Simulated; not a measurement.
# CH₅BOSi: single points with varied inputs

How do the results and run time of CH₅BOSi respond when the settings are drawn wide?

Program: an electronic-structure code, Gaussian basis. Level of theory: the settings change from run to run. These are calculated values, not measurements.

## Step 1: The relaxed structure

An earlier PBE0-D4 in a triple-zeta def2 set relaxation fixed the geometry.

SMILES `[SiH3]B1CO1`, 9 atoms, charge 0, spin multiplicity 1.

Atoms are counted from 1 here; the program's logs count them from 0.

Bond lengths: Si1–B2 1.997 Å, Si1–H5 1.488 Å, Si1–H6 1.487 Å, Si1–H7 1.486 Å, B2–C3 1.520 Å, B2–O4 1.332 Å, C3–O4 1.488 Å, C3–H8 1.086 Å, C3–H9 1.086 Å. Angles: B2–Si1–H5 108.8°, B2–Si1–H6 108.8°, B2–Si1–H7 112.3°, H5–Si1–H6 108.4°, H5–Si1–H7 109.2°, H6–Si1–H7 109.2°, Si1–B2–C3 158.1°, Si1–B2–O4 139.4°, C3–B2–O4 62.5°, B2–C3–O4 52.6°, B2–C3–H8 122.1°, B2–C3–H9 122.1°, O4–C3–H8 112.8°, O4–C3–H9 112.8°, H8–C3–H9 115.0°, B2–O4–C3 64.9°.

## Step 2: BLYP/def2-SVPD

Options: unrestricted orbitals, a grid of angular degree 47, a point charge of 0.50 e beside it, D4 dispersion, the search for lower states set to off.

File in.yaml:

```yaml
crystal:
  periodic: [false, false, false]
  atoms:
    - {symbol: Si, position_ang: [-0.617385, 1.087473, -1.056798]}
    - {symbol: B, position_ang: [0.328716, -0.175071, 0.167853]}
    - {symbol: C, position_ang: [0.497714, -1.267563, 1.211091]}
    - {symbol: O, position_ang: [1.571538, -0.507490, 0.514891]}
    - {symbol: H, position_ang: [-1.460875, 0.302117, -1.997230]}
    - {symbol: H, position_ang: [-1.506896, 1.963952, -0.248590]}
    - {symbol: H, position_ang: [0.326411, 1.931491, -1.834164]}
    - {symbol: H, position_ang: [0.491210, -2.321561, 0.949474]}
    - {symbol: H, position_ang: [0.458167, -1.059647, 2.276273]}
basis:
  gaussian: {orbitals: def2-SVPD, final_grid: {core_spheres: 20, valence_spheres: 16, degree: 47}, point_charges: [{charge: 0.50, position_ang: [4.144, -0.667, -0.243]}]}
magnetization: {spin_polarized: true, initial_magnetization: 0}
hamiltonian: {xc: {name: BLYP}, dispersion: d4}
scf: {lower_state_search: off}
output: {forces: true}
```

Launch:

```sh
dft run in.yaml --threads 2 --pin off --events-out ev --progress --plain --max-ram 4352MiB
```

The program printed, cut to the lines that bear on the results:

```text
Functional definition: BLYP
  name "BLYP"
  cite "Becke, Phys. Rev. A 38, 3098 (1988) doi:10.1103/PhysRevA.38.3098"
  cite "Lee, Yang & Parr, Phys. Rev. B 37, 785 (1988) doi:10.1103/PhysRevB.37.785"
[...]
1061 factors; their error is unknown
[...]
mean field -11712.51394646 eV, -430.4269485053 hartree, gradient 9.8e-6 eV, S^2 0.000000; 0 other end points of the search recorded, 0 dependent functions left out
[...]
reference -11712.51432030 eV, -430.4269622436 hartree; 19, 19 occupied and 108, 108 virtual orbitals, 1061 factors
Total energy: -11712.83851094 eV, -430.4388760298 hartree
Atom 0 at    -0.617385     1.087473    -1.056798 Å, force    -0.092783     0.033223    -0.017685 eV/Å
Atom 1 at     0.328716    -0.175071     0.167853 Å, force    -0.923285     0.492192    -0.463414 eV/Å
Atom 2 at     0.497714    -1.267563     1.211091 Å, force    -0.589199    -0.443716     0.413787 eV/Å
Atom 3 at     1.571538    -0.507490     0.514891 Å, force     1.942809     0.202542    -0.312113 eV/Å
Atom 4 at    -1.460875     0.302117    -1.997230 Å, force    -0.093236    -0.124928    -0.120291 eV/Å
Atom 5 at    -1.506896     1.963952    -0.248590 Å, force    -0.097929     0.105888     0.123916 eV/Å
Atom 6 at     0.326411     1.931491    -1.834164 Å, force     0.176247     0.105839    -0.102311 eV/Å
Atom 7 at     0.491210    -2.321561     0.949474 Å, force    -0.026482    -0.477244    -0.100913 eV/Å
Atom 8 at     0.458167    -1.059647     2.276273 Å, force    -0.015935     0.080062     0.476350 eV/Å
Dipole moment:    -0.460415    -0.031864     0.067295 e Å
Checks for a lower state left out: stability, starts, cluster_reference, orbital_swaps, neighbouring_geometries, increment
```

Run time: 2.9 s. Hardware: 2 threads of Arm Neoverse V2, shared host.

Largest force 1.978 eV/Å, dipole 2.24 D, ⟨S²⟩ 0.000.

## Step 3: wB97X-V/aug-cc-pVTZ

Options: charge -1, multiplicity 2, restricted open-shell orbitals, atoms shaken by 0.08 Å.

File in.yaml:

```yaml
crystal:
  periodic: [false, false, false]
  atoms:
    - {symbol: Si, position_ang: [-0.671389, 1.044257, -1.077829]}
    - {symbol: B, position_ang: [0.343104, -0.229005, 0.118656]}
    - {symbol: C, position_ang: [0.655292, -1.325232, 1.131654]}
    - {symbol: O, position_ang: [1.588808, -0.503919, 0.411679]}
    - {symbol: H, position_ang: [-1.523883, 0.336432, -2.027203]}
    - {symbol: H, position_ang: [-1.473113, 1.988182, -0.215668]}
    - {symbol: H, position_ang: [0.253696, 2.040981, -1.848013]}
    - {symbol: H, position_ang: [0.482399, -2.377983, 1.008603]}
    - {symbol: H, position_ang: [0.443598, -0.914173, 2.195746]}
basis:
  gaussian: {orbitals: aug-cc-pVTZ}
total_charge: -1
magnetization: {spin_polarized: false, initial_magnetization: 1}
hamiltonian: {xc: {name: wB97X-V}}
output: {forces: true}
```

Launched as before.

The program printed, cut to the lines that bear on the results:

```text
Functional definition: wB97X-V
  name "wB97X-V"
  cite "Mardirossian & Head-Gordon, Phys. Chem. Chem. Phys. 16, 9904 (2014) doi:10.1039/C3CP54374A"
  cite "Becke, J. Chem. Phys. 107, 8554 (1997) doi:10.1063/1.475007"
  cite "Vydrov & Van Voorhis, J. Chem. Phys. 133, 244103 (2010) doi:10.1063/1.3521275"
[...]
      + integral(e_c_pw_opposite_spin*poly(b97_u_opposite, cos0, cos1)) + vv10(b, c)
1317 factors; their error is unknown
508 factors; integrals over basis functions are off by at most 2.3e-5 eV
[...]
mean field -11716.94503593 eV, -430.5897880397 hartree, gradient 5.2e-7 eV, S^2 0.750000; 6 other end points of the search recorded, 0 dependent functions left out
[...]
reference -11716.94503871 eV, -430.5897881419 hartree; 20, 19 occupied and 283, 284 virtual orbitals, 1317 factors
Total energy: -11716.94503871 eV, -430.5897881419 hartree
Atom 0 at    -0.671389     1.044257    -1.077829 Å, force     0.927460     1.243995     0.234571 eV/Å
Atom 1 at     0.343104    -0.229005     0.118656 Å, force    -1.551202    -0.031662    -0.866261 eV/Å
Atom 2 at     0.655292    -1.325232     1.131654 Å, force    -2.673307     1.830161     2.684847 eV/Å
Atom 3 at     1.588808    -0.503919     0.411679 Å, force     2.638122    -0.169578    -0.196383 eV/Å
Atom 4 at    -1.523883     0.336432    -2.027203 Å, force    -0.306811    -0.195248    -0.273107 eV/Å
Atom 5 at    -1.473113     1.988182    -0.215668 Å, force    -0.056469    -0.340282    -0.096471 eV/Å
Atom 6 at     0.253696     2.040981    -1.848013 Å, force    -0.464499    -0.832005     0.380205 eV/Å
Atom 7 at     0.482399    -2.377983     1.008603 Å, force     0.700882    -0.392924    -0.437774 eV/Å
Atom 8 at     0.443598    -0.914173     2.195746 Å, force     0.785825    -1.112457    -1.429627 eV/Å
Dipole moment:     0.370200     1.677715    -0.384613 e Å
```

Wall time 2.8 min (2 threads of Arm Neoverse V2, shared host); peak memory 1.9 GiB.

Largest force 4.208 eV/Å.

## Step 4: revPBE0/6-31++G**

Options: charge -1, multiplicity 2, a grid of angular degree 11, D3(BJ) dispersion.

File in.yaml:

```yaml
crystal:
  periodic: [false, false, false]
  atoms:
    - {symbol: Si, position_ang: [-0.617385, 1.087473, -1.056798]}
    - {symbol: B, position_ang: [0.328716, -0.175071, 0.167853]}
    - {symbol: C, position_ang: [0.497714, -1.267563, 1.211091]}
    - {symbol: O, position_ang: [1.571538, -0.507490, 0.514891]}
    - {symbol: H, position_ang: [-1.460875, 0.302117, -1.997230]}
    - {symbol: H, position_ang: [-1.506896, 1.963952, -0.248590]}
    - {symbol: H, position_ang: [0.326411, 1.931491, -1.834164]}
    - {symbol: H, position_ang: [0.491210, -2.321561, 0.949474]}
    - {symbol: H, position_ang: [0.458167, -1.059647, 2.276273]}
basis:
  gaussian: {orbitals: "6-31++G**", final_grid: {core_spheres: 5, valence_spheres: 4, degree: 11}}
total_charge: -1
magnetization: {spin_polarized: true, initial_magnetization: 1}
hamiltonian: {xc: {name: revPBE0}, dispersion: d3bj}
output: {forces: true}
```

Same command.

The program printed, cut to the lines that bear on the results:

```text
Functional definition: revPBE0
  name "revPBE0"
  cite "Zhang & Yang, Phys. Rev. Lett. 80, 890 (1998) doi:10.1103/PhysRevLett.80.890"
  cite "Adamo & Barone, J. Chem. Phys. 110, 6158 (1999) doi:10.1063/1.478522"
  cite "Perdew, Burke & Ernzerhof, Phys. Rev. Lett. 77, 3865 (1996) doi:10.1103/PhysRevLett.77.3865"
[...]
975 factors; integrals over basis functions are off by at most 7.5e-4 eV
[...]
a density is far from that of the atoms, so the factors are made again for it
1011 factors; integrals over basis functions are off by at most 1.3e-3 eV
mean field -11714.74099750 eV, -430.5087911213 hartree, gradient 9.3e-6 eV, S^2 0.751245; 0 other end points of the search recorded, 0 dependent functions left out
[...]
reference -11714.74107970 eV, -430.5087941424 hartree; 20, 19 occupied and 90, 91 virtual orbitals, 1011 factors
Total energy: -11715.05918430 eV, -430.5204842708 hartree
Atom 0 at    -0.617385     1.087473    -1.056798 Å, force     0.594949    -0.612745     1.030368 eV/Å
Atom 1 at     0.328716    -0.175071     0.167853 Å, force    -1.545613     1.545159    -0.429247 eV/Å
Atom 2 at     0.497714    -1.267563     1.211091 Å, force     0.066855     0.031941     0.085141 eV/Å
Atom 3 at     1.571538    -0.507490     0.514891 Å, force     1.531166    -0.780784     0.323515 eV/Å
Atom 4 at    -1.460875     0.302117    -1.997230 Å, force    -0.528599    -0.057955    -0.499678 eV/Å
Atom 5 at    -1.506896     1.963952    -0.248590 Å, force    -0.232934     0.122408    -0.328538 eV/Å
Atom 6 at     0.326411     1.931491    -1.834164 Å, force     0.072236     0.199417    -0.203208 eV/Å
Atom 7 at     0.491210    -2.321561     0.949474 Å, force     0.087490    -0.365867    -0.014381 eV/Å
Atom 8 at     0.458167    -1.059647     2.276273 Å, force    -0.045549    -0.081574     0.036027 eV/Å
Dipole moment:     0.156143    -0.213113    -0.909667 e Å
```

Wall time 13 s (2 threads of Arm Neoverse V2, shared host); peak memory 0.3 GiB.

Largest force 2.227 eV/Å, ⟨S²⟩ 0.751.

## Step 5: wB97/aug-cc-pVDZ

Set apart from the defaults: atoms shaken by 0.08 Å, a point charge of 0.50 e beside it, high accuracy, the search for lower states set to light.

File in.yaml:

```yaml
crystal:
  periodic: [false, false, false]
  atoms:
    - {symbol: Si, position_ang: [-0.535401, 1.005967, -1.025191]}
    - {symbol: B, position_ang: [0.365971, -0.184254, 0.105001]}
    - {symbol: C, position_ang: [0.364910, -1.346477, 1.256930]}
    - {symbol: O, position_ang: [1.583445, -0.522228, 0.484982]}
    - {symbol: H, position_ang: [-1.506635, 0.402427, -1.920573]}
    - {symbol: H, position_ang: [-1.461157, 2.025092, -0.174161]}
    - {symbol: H, position_ang: [0.464613, 1.942464, -1.835438]}
    - {symbol: H, position_ang: [0.270384, -2.440182, 0.841948]}
    - {symbol: H, position_ang: [0.524799, -1.171207, 2.216895]}
basis:
  gaussian: {orbitals: aug-cc-pVDZ, point_charges: [{charge: 0.50, position_ang: [4.503, -0.798, 0.499]}]}
hamiltonian: {xc: {name: wB97}}
accuracy: high
scf: {lower_state_search: light}
output: {forces: true}
```

Same command.

The program printed, cut to the lines that bear on the results:

```text
Functional definition: wB97
  name "wB97"
  cite "Chai & Head-Gordon, J. Chem. Phys. 128, 084106 (2008) doi:10.1063/1.2834918"
  cite "Becke, J. Chem. Phys. 107, 8554 (1997) doi:10.1063/1.475007"
[...]
  # The coefficients of nought are those of the uniform gas.
[...]
      + integral(e_c_pw_opposite_spin*poly(b97_u_opposite, 1, cos1, cos2, cos3, cos4))
2790 factors; integrals over basis functions are off by at most 3.5e-9 eV
882 factors; integrals over basis functions are off by at most 2.3e-9 eV
[...]
mean field -11717.22461200 eV, -430.6000622709 hartree, gradient 5.1e-8 eV, S^2 0.000000; 0 other end points of the search recorded, 0 dependent functions left out
[...]
reference -11717.22460803 eV, -430.6000621251 hartree; 19, 19 occupied and 122, 122 virtual orbitals, 2790 factors
Total energy: -11717.22460803 eV, -430.6000621251 hartree
Atom 0 at    -0.535401     1.005967    -1.025191 Å, force    -1.153483     4.379129    -1.120391 eV/Å
Atom 1 at     0.365971    -0.184254     0.105001 Å, force     0.223154    -2.525527     3.205204 eV/Å
Atom 2 at     0.364910    -1.346477     1.256930 Å, force     0.126256    -0.666902    -8.010136 eV/Å
Atom 3 at     1.583445    -0.522228     0.484982 Å, force     0.125048    -1.352801     0.535345 eV/Å
Atom 4 at    -1.506635     0.402427    -1.920573 Å, force    -0.324472    -0.601053    -0.569850 eV/Å
Atom 5 at    -1.461157     2.025092    -0.174161 Å, force     1.115113    -1.126302    -0.619309 eV/Å
Atom 6 at     0.464613     1.942464    -1.835438 Å, force    -0.816103    -0.959154     0.661883 eV/Å
Atom 7 at     0.270384    -2.440182     0.841948 Å, force     0.520100     2.058274     1.064466 eV/Å
Atom 8 at     0.524799    -1.171207     2.216895 Å, force     0.408641     0.766163     4.857570 eV/Å
Dipole moment:    -0.445764    -0.158033     0.038108 e Å
```

Wall time 26 s (2 threads of Arm Neoverse V2, shared host); peak memory 0.85 GiB.

Largest force 8.039 eV/Å, dipole 2.28 D.

(Continued in part 2 of 2.)
